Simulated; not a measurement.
# LiSi2S4: a trial structure relaxed, part 3 of 3

Where does this trial cell of LiSi2S4 go when cell and atoms are let free?

DFT PBE, scalar-relativistic, plane waves, PAW.

## Step 4: Full relaxation

The end of the coarse run is made exact in the group found at a tolerance of 0.06 Å and reduced to its primitive cell.

Contents of input.yaml:

```yaml
crystal:
  lattice:
    - [6.9003206572, 0.0, 0.0]
    - [0.0, 6.9003206572, 0.0]
    - [0.0, 0.0, 2.4754927989]
  atoms:
    - { symbol: Li, position: [0.5, 0.5, 0.5] }
    - { symbol: Si, position: [0.0, 0.5, 0.0] }
    - { symbol: Si, position: [0.5, 0.0, 0.0] }
    - { symbol: S, position: [0.74413145, 0.74413145, 0.0] }
    - { symbol: S, position: [0.25586855, 0.25586855, 0.0] }
    - { symbol: S, position: [0.25586855, 0.74413145, 0.0] }
    - { symbol: S, position: [0.74413145, 0.25586855, 0.0] }
basis:
  ecutwfc: 420
kpoints:
  mp_grid: { grid: [6, 6, 16] }
hamiltonian:
  xc: pbe
scf:
  occupations: { method: gaussian, width: 0.1 }
output:
  forces: true
  stress: true
  eigenvalues: true
relax:
  adjacent_minimum: "off"
  f_tol: 0.01
  max_steps: 80
  cell: { stress_tol: 0.05 }
```

Run with:

```bash
dft run input.yaml --threads 1 --pin off --max-ram 2048MiB --backend cpu --events-out ev --progress --plain --runs-dir out
```

Standard output:

```text
Warning: RAYON_NUM_THREADS=1 ignored (pool sized by the plan → 1); use --threads N
Engine: dft, aarch64-unknown-linux-gnu
Pseudopotentials: kind: paw
Pseudopotential: Li, paw, valence charge 3, recommended cutoff 420 eV (normal), Li.paw
Pseudopotential: Si, paw, valence charge 4, recommended cutoff 420 eV (normal), Si.paw
Pseudopotential: S, paw, valence charge 6, recommended cutoff 420 eV (normal), S.paw
Functional definition: PBE
  parameter kappa = 0.804
  parameter beta = 0.06672455060314922
  exchange = pbe_x(kappa = kappa, mu = beta*pi^2/3)
  correlation = pbe_c(beta = beta)
Crystal: 7 atoms, lattice volume = 117.869 Å³
Basis set: ecut = 420 eV, 2309 PW (Γ), exchange–correlation on 96×96×36 points (8 copies of the dense FFT grid, shifted against one another)
Bands: 25, of which v1, the nominal top of the filled ones, is band 18 counted from 1 (17 counted from 0)
Symmetry: 16 space group operations
Space group: P4/mmm (ITA 123), of the structure as read, at distance tolerance 4.9e-5 Å
k-points: 90 of 576
Non-local potential: Li, projectors of the file, l = 0: 3, l = 1: 2, l = 2: 1
Non-local potential: Si, projectors of the file, l = 0: 2, l = 1: 2, l = 2: 2
Non-local potential: S, projectors of the file, l = 0: 2, l = 1: 2, l = 2: 2
PAW form: soft (Blöchl's): semilocal exchange-correlation on the pseudo side does not see the compensation charge
PAW one-centre angular grid: Li, 110 points (default); XC on 64 Gauss nodes
PAW one-centre angular grid: Si, 110 points (default); XC on 64 Gauss nodes
PAW one-centre angular grid: S, 110 points (default); XC on 64 Gauss nodes
Initial density: superposition of atomic densities (neutral atoms: chi_scale 0, normalization atom), corrected by the library's trained network
Initial wavefunctions: pseudopotential atomic-orbital guess
Functional: x = pbe(κ = 0.804, μ = 0.2195149727645171), c = pbe(β = 0.06672455060314922)
SCF iter   1: F=—  HF=-5086.119507 eV  |F-HF|=—  |Δ(HF+E_count)|=         —  Δρ=4.11e-3  dr2=5.59e-2  ethr=1.77e-3  ⟨swp⟩=7.0  Hψ=12538  notcnv=0  defer=17
preconditioner: auto → LDOS  [metal: Δε(μ)=0.012 eV  Ē_g=9.832 eV  σ=0.100 eV  W_gap=0.07  n_scr=20 (ndim 8)  ℏωp=19.6 eV  f_vac=0.029  D(μ)=2.12/eV (n_scr^D=8)  β→1.0]
SCF iter   2: F=—  HF=-5086.108994 eV  |F-HF|=—  |Δ(HF+E_count)|=   1.05e-2  Δρ=1.95e-3  dr2=1.38e-2  ethr=1.60e-4  ⟨swp⟩=2.1  Hψ=4343  notcnv=0  defer=138
SCF iter   3: F=—  HF=-5086.105921 eV  |F-HF|=—  |Δ(HF+E_count)|=   3.07e-3  Δρ=6.72e-4  dr2=1.92e-3  ethr=3.94e-5  ⟨swp⟩=2.0  Hψ=3156  notcnv=0  defer=138
SCF iter   4: F=—  HF=-5086.105474 eV  |F-HF|=—  |Δ(HF+E_count)|=   4.47e-4  Δρ=1.23e-4  dr2=9.95e-6  ethr=5.49e-6  ⟨swp⟩=2.0  Hψ=3108  notcnv=0  defer=138
SCF iter   5: F=—  HF=-5086.105631 eV  |F-HF|=—  |Δ(HF+E_count)|=   1.57e-4  Δρ=2.20e-5  dr2=4.40e-7  ethr=2.84e-8  ⟨swp⟩=2.0  Hψ=3539  notcnv=0  defer=111
SCF iter   6: F=-5086.105632 eV  HF=-5086.105632 eV  |F-HF|=1.48e-8  |Δ(HF+E_count)|=   9.08e-7  Δρ=3.76e-6  dr2=1.61e-8  ethr=2.86e-10  ⟨swp⟩=10.5  Hψ=12351  notcnv=0
SCF 1 converged in 6 iterations: F = -5086.105632 eV  dr2 = 1.61e-8
relax step   1: F+E_penalty+E_count = -5086.10563227 eV  Δ(F+E_penalty+E_count) = +0.000e0 eV  max|allowed force component| = 4.036e-2 eV/Å  Δτ_max = 0.0000 Å  P = +0.476 GPa  Ω = 117.869 Å³  (6 SCF iters, dr2 threshold 1.00e-7 eV, accepted)
Crystal: 7 atoms, lattice volume = 118.287 Å³
Basis set: ecut = 420 eV, 2301 PW (Γ), exchange–correlation on 96×96×36 points (8 copies of the dense FFT grid, shifted against one another)
Initial density: handed on by an earlier stage of this run
Initial wavefunctions: those handed on with the density
iter 1 solved again at ethr=4.25e-6 eV; its pass at ethr=3.10e-3 eV (dr2=1.49e-3 eV) is discarded
SCF iter   1: F=—  HF=-5086.121173 eV  |F-HF|=—  |Δ(HF+E_count)|=         —  Δρ=1.40e-3  dr2=1.50e-3  ethr=4.25e-6  ⟨swp⟩=2.2  Hψ=13375  notcnv=0
preconditioner: auto → LDOS  [metal: Δε(μ)=0.022 eV  Ē_g=9.783 eV  σ=0.100 eV  W_gap=0.12  n_scr=20 (ndim 8)  ℏωp=19.6 eV  f_vac=0.030  D(μ)=2.18/eV (n_scr^D=12)  β→1.0]
SCF iter   2: F=—  HF=-5086.120825 eV  |F-HF|=—  |Δ(HF+E_count)|=   3.48e-4  Δρ=4.12e-4  dr2=2.71e-4  ethr=4.25e-6  ⟨swp⟩=2.0  Hψ=3727  notcnv=0
SCF iter   3: F=—  HF=-5086.120743 eV  |F-HF|=—  |Δ(HF+E_count)|=   8.20e-5  Δρ=1.57e-4  dr2=1.14e-4  ethr=7.73e-7  ⟨swp⟩=2.0  Hψ=3359  notcnv=0
SCF iter   4: F=—  HF=-5086.120717 eV  |F-HF|=—  |Δ(HF+E_count)|=   2.60e-5  Δρ=2.38e-5  dr2=1.34e-6  ethr=3.25e-7  ⟨swp⟩=2.0  Hψ=3184  notcnv=0
SCF iter   5: F=-5086.120717 eV  HF=-5086.120717 eV  |F-HF|=4.75e-9  |Δ(HF+E_count)|=   8.82e-8  Δρ=4.44e-6  dr2=2.85e-8  ethr=2.00e-9  ⟨swp⟩=7.0  Hψ=10699  notcnv=0
SCF 2 converged in 5 iterations: F = -5086.120717 eV  dr2 = 2.85e-8
relax step   2: F+E_penalty+E_count = -5086.12071749 eV  Δ(F+E_penalty+E_count) = -1.509e-2 eV  max|allowed force component| = 2.397e-2 eV/Å  Δτ_max = 0.0197 Å  P = +0.174 GPa  Ω = 118.287 Å³  energy of the carried Pulay correction = -2.631e-5 eV  (5 SCF iters, dr2 threshold 7.00e-7 eV, accepted)
Crystal: 7 atoms, lattice volume = 118.362 Å³
iter 1 solved again at ethr=7.88e-7 eV; its pass at ethr=3.10e-3 eV (dr2=2.76e-4 eV) is discarded
SCF iter   1: F=—  HF=-5086.122715 eV  |F-HF|=—  |Δ(HF+E_count)|=         —  Δρ=5.54e-4  dr2=2.60e-4  ethr=7.88e-7  ⟨swp⟩=2.9  Hψ=12801  notcnv=0
preconditioner: auto → LDOS  [metal: Δε(μ)=0.031 eV  Ē_g=9.778 eV  σ=0.100 eV  W_gap=0.17  n_scr=20 (ndim 8)  ℏωp=19.6 eV  f_vac=0.028  D(μ)=2.12/eV (n_scr^D=8)  β→1.0]
SCF iter   2: F=—  HF=-5086.122685 eV  |F-HF|=—  |Δ(HF+E_count)|=   3.07e-5  Δρ=1.21e-4  dr2=1.89e-5  ethr=7.43e-7  ⟨swp⟩=2.3  Hψ=3649  notcnv=0
SCF iter   3: F=—  HF=-5086.122679 eV  |F-HF|=—  |Δ(HF+E_count)|=   5.49e-6  Δρ=1.77e-5  dr2=8.43e-7  ethr=5.39e-8  ⟨swp⟩=2.1  Hψ=3627  notcnv=0
SCF iter   4: F=-5086.122679 eV  HF=-5086.122679 eV  |F-HF|=2.83e-7  |Δ(HF+E_count)|=   6.75e-8  Δρ=9.34e-6  dr2=3.35e-7  ethr=2.00e-9  ⟨swp⟩=6.7  Hψ=10261  notcnv=0
SCF 3 converged in 4 iterations: F = -5086.122679 eV  dr2 = 3.35e-7
relax step   3: F+E_penalty+E_count = -5086.12267867 eV  Δ(F+E_penalty+E_count) = -1.961e-3 eV  max|allowed force component| = 5.564e-3 eV/Å  Δτ_max = 0.0083 Å  P = -0.015 GPa  Ω = 118.362 Å³  energy of the carried Pulay correction = -3.098e-5 eV  (4 SCF iters, dr2 threshold 7.00e-7 eV, accepted)
Crystal: 7 atoms, lattice volume = 118.290 Å³
iter 1 solved again at ethr=7.13e-8 eV; its pass at ethr=3.10e-3 eV (dr2=2.49e-5 eV) is discarded
SCF iter   1: F=—  HF=-5086.122708 eV  |F-HF|=—  |Δ(HF+E_count)|=         —  Δρ=1.76e-4  dr2=2.34e-5  ethr=7.13e-8  ⟨swp⟩=3.0  Hψ=12915  notcnv=0
preconditioner: auto → LDOS  [metal: Δε(μ)=0.034 eV  Ē_g=9.779 eV  σ=0.100 eV  W_gap=0.19  n_scr=20 (ndim 8)  ℏωp=19.6 eV  f_vac=0.028  D(μ)=2.11/eV (n_scr^D=8)  β→1.0]
SCF iter   2: F=—  HF=-5086.122775 eV  |F-HF|=—  |Δ(HF+E_count)|=   6.69e-5  Δρ=6.40e-5  dr2=9.55e-6  ethr=6.70e-8  ⟨swp⟩=2.0  Hψ=3730  notcnv=0
SCF iter   3: F=—  HF=-5086.122773 eV  |F-HF|=—  |Δ(HF+E_count)|=   1.77e-6  Δρ=2.55e-5  dr2=3.25e-6  ethr=2.73e-8  ⟨swp⟩=2.0  Hψ=3344  notcnv=0
SCF iter   4: F=—  HF=-5086.122772 eV  |F-HF|=—  |Δ(HF+E_count)|=   7.07e-7  Δρ=6.22e-6  dr2=1.70e-7  ethr=9.30e-9  ⟨swp⟩=2.1  Hψ=3083  notcnv=0
SCF iter   5: F=-5086.122772 eV  HF=-5086.122772 eV  |F-HF|=2.89e-9  |Δ(HF+E_count)|=   3.37e-8  Δρ=1.07e-6  dr2=3.76e-9  ethr=7.96e-11  ⟨swp⟩=3.4  Hψ=9140  notcnv=0
SCF 4 converged in 5 iterations: F = -5086.122772 eV  dr2 = 3.76e-9
relax step   4: F+E_penalty+E_count = -5086.12277203 eV  Δ(F+E_penalty+E_count) = -9.336e-5 eV  max|allowed force component| = 1.082e-3 eV/Å  Δτ_max = 0.0030 Å  P = -0.011 GPa  Ω = 118.290 Å³  energy of the carried Pulay correction = -2.644e-5 eV  (5 SCF iters, dr2 threshold 2.79e-8 eV, accepted)
Initial wavefunctions: pseudopotential atomic-orbital guess (no wavefunctions were taken with the density)
iter 1 solved again at ethr=2.47e-7 eV; its pass at ethr=3.10e-3 eV (dr2=8.65e-5 eV) is discarded
SCF iter   1: F=—  HF=-5086.122719 eV  |F-HF|=—  |Δ(HF+E_count)|=         —  Δρ=1.59e-5  dr2=1.86e-8  ethr=2.47e-7  ⟨swp⟩=3.2  Hψ=18506  notcnv=0
eigensolver tolerance schedule: the retry pair's looser diagonalisation over-reported the residual by 4659.75 of it (diagonalisation noise at 0.59 of the residual, at the tolerance the schedule requests for it); recorded, not acted on — ethr = c·dr2/N_el stays at c = 1.0e-1
preconditioner: auto → LDOS  [metal: Δε(μ)=0.034 eV  Ē_g=9.779 eV  σ=0.100 eV  W_gap=0.19  n_scr=20 (ndim 8)  ℏωp=19.6 eV  f_vac=0.028  D(μ)=2.10/eV (n_scr^D=8)  β→1.0]
SCF iter   2: F=—  HF=-5086.122797 eV  |F-HF|=—  |Δ(HF+E_count)|=   7.79e-5  Δρ=3.81e-6  dr2=2.93e-8  ethr=5.30e-11  ⟨swp⟩=3.1  Hψ=5224  notcnv=0
SCF iter   3: F=—  HF=-5086.122797 eV  |F-HF|=—  |Δ(HF+E_count)|=   5.91e-9  Δρ=1.28e-6  dr2=2.30e-9  ethr=5.30e-11  ⟨swp⟩=2.0  Hψ=3334  notcnv=0
SCF iter   4: F=—  HF=-5086.122797 eV  |F-HF|=—  |Δ(HF+E_count)|=  1.79e-10  Δρ=3.06e-7  dr2=2.08e-10  ethr=6.56e-12  ⟨swp⟩=2.0  Hψ=3305  notcnv=0
SCF iter   5: F=-5086.122797 eV  HF=-5086.122797 eV  |F-HF|=1.09e-11  |Δ(HF+E_count)|=  6.37e-12  Δρ=7.91e-8  dr2=1.44e-11  ethr=1.00e-12  ⟨swp⟩=5.9  Hψ=9215  notcnv=0
SCF 5 converged in 5 iterations: F = -5086.122797 eV  dr2 = 1.44e-11
relax step   5: F+E_penalty+E_count = -5086.12279670 eV  Δ(F+E_penalty+E_count) = -2.467e-5 eV  max|allowed force component| = 1.085e-3 eV/Å  Δτ_max = 0.0000 Å  P = -0.011 GPa  Ω = 118.290 Å³  stress off target by 1.34e-2 GPa  SCF on the basis re-selected at this cell (its energy is not comparable with the rows above)  (5 SCF iters)
basis re-selected at this cell: Δ(F+E_penalty+E_count) = -2.467e-5 eV, ΔP = +0.000 GPa vs the last step (what re-selecting the basis moved, of the pressure what is left beyond the Pulay correction that the steps carried, after the strain that the cell walked since its last selection, with what the two solves' SCF thresholds leave and, on support functions, any second-order correction that the steps lacked; it is no measure of the basis error at this ecutwfc). This SCF's stress stands 1.34e-2 GPa from its target on what of the cell is left free (relax.cell.stress_tol is 5.00e-2 GPa) and its largest allowed force component is 1.08e-3 eV/Å (relax.f_tol is 1.00e-2 eV/Å): within both
SCF converged after 5 iterations
Free energy (F): -5086.122797 eV
Harris-Foulkes:  -5086.122797 eV  (|F-HF|=1.09e-11)
Internal energy: -5086.112272 eV  (E = F + TS)
E sigma→0 (E₀):  -5086.117534 eV
Entropy (-TS):   -0.010525 eV (-1.504 meV/atom)
Fermi energy:    7.015123 eV
--- Per-component energies (eV) ---
  E_band       = -51.265447
  E_kinetic    = 530.239697
  E_local      = -619.170812  (includes V_loc(G=0)·N_el)
  E_nonlocal   = 131.534280
  E_hartree    = 200.773247
  E_xc         = -510.734371
  E_vxc        = -458.906719  (∫ρ·V_xc dr)
  E_paw        = -3446.410406  (= ΣΔE_a)
  E_vpaw       = -36.508461  (= ΣTr[D̂ρ^β])
  E_aug_tail   = 0.000031  (compensation charges beyond the density's cutoff)
  E_ewald      = -1372.343937
  E_smearing   = -0.010525  (= −TS)
  E_closure    = 0.000000  (closes the sum)
  Σ components = -5086.122797   (vs F -5086.122797, Δ=0.00e0)
--- Forces (eV/Å), atoms counted from 1 ---
  atom   1  Li     0.00000000     0.00000000     0.00000000
  atom   2  Si    -0.00000000    -0.00000000     0.00000000
  atom   3  Si     0.00000000     0.00000000     0.00000000
  atom   4  S     -0.00108470    -0.00108470     0.00000000
  atom   5  S      0.00108470     0.00108470     0.00000000
  atom   6  S      0.00108470    -0.00108470     0.00000000
  atom   7  S     -0.00108470     0.00108470     0.00000000
  max |Σ_I F_I| component: 0.00e0 eV/Å
--- Stress (GPa, compression-positive) ---
       -0.009270       0.000000       0.000000
        0.000000      -0.009270       0.000000
        0.000000       0.000000      -0.013365
  P = ⅓ Tr σ = -0.0106 GPa (-0.106 kbar)
--- Band table (eV; the first three rows and the last of 90) ---
  k-point 0: bands = ["-38.9189", "-8.6102", "-7.5442", "-7.5442", "-6.7926", "-4.1209", "-0.2149", "0.0512", "0.0512", "1.6252", "3.7235", "4.1391", "4.1391", "5.4580", "7.0737", "7.3020", "7.3020", "10.5710", "10.6859", "10.8632", "11.0067", "11.0067", "11.3060", "13.0089", "13.0089"]
  k-point 1: bands = ["-38.9171", "-8.5315", "-7.4668", "-7.4668", "-6.7160", "-4.0371", "-0.1303", "0.1235", "0.1235", "1.6949", "3.7843", "4.2063", "4.2063", "5.5196", "7.1007", "7.3721", "7.3721", "9.7227", "10.3235", "10.3235", "10.6397", "10.7606", "10.9315", "13.0873", "13.0873"]
  k-point 2: bands = ["-38.9119", "-8.2970", "-7.2366", "-7.2366", "-6.4877", "-3.7868", "0.1222", "0.3381", "0.3381", "1.9015", "3.9632", "4.4048", "4.4048", "5.7014", "7.1506", "7.5487", "7.5487", "8.0270", "8.8506", "8.8506", "9.1673", "10.9738", "11.0779", "13.3197", "13.3197"]
  k-point 89: bands = ["-38.8708", "-4.4798", "-4.4798", "-4.4243", "-4.0660", "0.2405", "0.2405", "0.6051", "0.8837", "1.9228", "1.9228", "2.9413", "3.4446", "4.3695", "4.3695", "5.2312", "5.9227", "5.9227", "6.2140", "9.5566", "9.5566", "9.9893", "10.5834", "10.7481", "11.7532"]
--- Relaxed structure (4 steps of the walk, 4 accepted, 1 SCFs on fresh bases) ---
  F+E_penalty+E_count = -5086.12279670 eV   max|allowed force component| = 1.085e-3 eV/Å   (the final SCF, on the basis selected at the relaxed cell)
  cell:  # Å, volume = 118.2895 Å³
    - [6.871245114638161, 1.016422542829132e-34, 0.0]
    - [1.016422542829132e-34, 6.871245114638161, 0.0]
    - [0.0, 0.0, 2.5053900844250996]
  atoms:
    - { symbol: Li, position: [0.5, 0.5, 0.5] }
    - { symbol: Si, position: [2.6935448191818328e-20, 0.5, 0.0] }
    - { symbol: Si, position: [0.5, 3.5913930922424276e-20, 0.0] }
    - { symbol: S, position: [0.7432658344556948, 0.7432658344556948, 0.0] }
    - { symbol: S, position: [0.25673416554430517, 0.25673416554430517, 0.0] }
    - { symbol: S, position: [0.25673416554430517, 0.7432658344556948, 0.0] }
    - { symbol: S, position: [0.7432658344556948, 0.25673416554430517, 0.0] }
```

Run time: 91 s. Hardware: 1 thread of Arm Neoverse V1, shared host; peak memory 0.51 GiB.

Relaxation path:

```csv
step,energy from step 1 (eV/cell),largest force component (eV/Å),pressure (GPa),volume (Å³)
1,0.0000,0.0404,0.48,117.87
2,-0.0151,0.0240,0.17,118.29
3,-0.0170,0.0056,-0.01,118.36
4,-0.0171,0.0011,-0.01,118.29
5,-0.0172,0.0011,-0.01,118.29
```

Step 1 is the start. Step 5 repeats the geometry before it on a plane-wave basis chosen anew for that cell, so its energy need not be comparable with the rows above.

|  | before | after | change |
| --- | --- | --- | --- |
| a (Å) | 6.900 | 6.871 | -0.4 % |
| b (Å) | 6.900 | 6.871 | -0.4 % |
| c (Å) | 2.475 | 2.505 | +1.2 % |
| volume (Å³/atom) | 16.84 | 16.90 | +0.4 % |
| shortest distance (Å) | 2.440 | 2.430 | -0.4 % |
| space group (0.01 Å) | P4/mmm | P4/mmm | same |

The run keeps the 16 symmetry operations of the start, so it could not have lowered the symmetry.

## Step 5: Changing settings: mp_grid.grid [5, 5, 13]

Contents of input.yaml:

```yaml
crystal:
  lattice:
    - [6.8712451146, 0.0, 0.0]
    - [0.0, 6.8712451146, 0.0]
    - [0.0, 0.0, 2.5053900844]
  atoms:
    - { symbol: Li, position: [0.5, 0.5, 0.5] }
    - { symbol: Si, position: [0.0, 0.5, 0.0] }
    - { symbol: Si, position: [0.5, 0.0, 0.0] }
    - { symbol: S, position: [0.7432658345, 0.7432658345, 0.0] }
    - { symbol: S, position: [0.2567341655, 0.2567341655, 0.0] }
    - { symbol: S, position: [0.2567341655, 0.7432658345, 0.0] }
    - { symbol: S, position: [0.7432658345, 0.2567341655, 0.0] }
basis:
  ecutwfc: 420
kpoints:
  mp_grid: { grid: [5, 5, 13] }
hamiltonian:
  xc: pbe
scf:
  occupations: { method: gaussian, width: 0.1 }
output:
  forces: true
  eigenvalues: true
  stress: true
```

Run with:

```bash
dft run input.yaml --threads 1 --pin off --max-ram 2048MiB --backend cpu --events-out ev --progress --plain --runs-dir out
```

Standard output, cut to the lines that bear on the results:

```text
Warning: RAYON_NUM_THREADS=1 ignored (pool sized by the plan → 1); use --threads N
[...]
[... 5 set-up lines as earlier in the session ...]
[...]
Crystal: 7 atoms, lattice volume = 118.290 Å³
[...]
  atom   4  S      0.02085084     0.02085084    -0.00000000
  atom   5  S     -0.02085084    -0.02085084     0.00000000
  atom   6  S     -0.02085084     0.02085084    -0.00000000
  atom   7  S      0.02085084    -0.02085084     0.00000000
[...]
--- Stress (GPa, compression-positive) ---
        1.488986       0.000000       0.000000
        0.000000       1.488986       0.000000
        0.000000       0.000000      -2.322760
  P = ⅓ Tr σ = 0.2184 GPa (2.184 kbar)
--- Band table (eV; the first three rows and the last of 42) ---
[... band rows left out ...]
[...]
```

Run time: 8.3 s. Hardware: 1 thread of Arm Neoverse V1, shared host; peak memory 0.39 GiB.

```
    run     ending  energy change  pressure (GPa)  gap (eV)  force (eV/Å)  cycles   time
 step 4  converged              0             0.0      0.00          0.00       -   91 s
variant  converged  -6.7 meV/atom             0.2      0.00          0.03       6  8.3 s
```

Changing the k-point mesh moves the energy by -6.7 meV/atom, and the largest force goes from 0.00 to 0.03 eV/Å. The energy is not variational in the mesh, so the sign tells nothing. These settings are too coarse to quote as the system's properties.

## Step 6: Results

The summary covers parts 1 to 3. Changes of volume or cell count from the first structure of part 1.

```
                              quantity                                                                      value
symmetry at the end (tolerance 0.05 Å)                                               space group P4/mmm (No. 123)
                     conventional cell  a = 6.871 Å, b = 6.871 Å, c = 2.505 Å, α = 90.00°, β = 90.00°, γ = 90.00°
                                volume                                                              16.90 Å³/atom
              energy over the elements                                                              -0.22 eV/atom
                       gap on the mesh                                                               none (metal)
```

What this shows: The space group P4/mmm (No. 123) is kept, and the volume per atom grows by 44.0 % from the first guess. It lies below the elements, which doesn't yet make it stable: competing phases were not computed in this session. No finished test with a distortion of lower symmetry is shown, so the end may be a saddle point. The final runs have no spin polarisation, so no magnetic state was tried and one may lie lower.
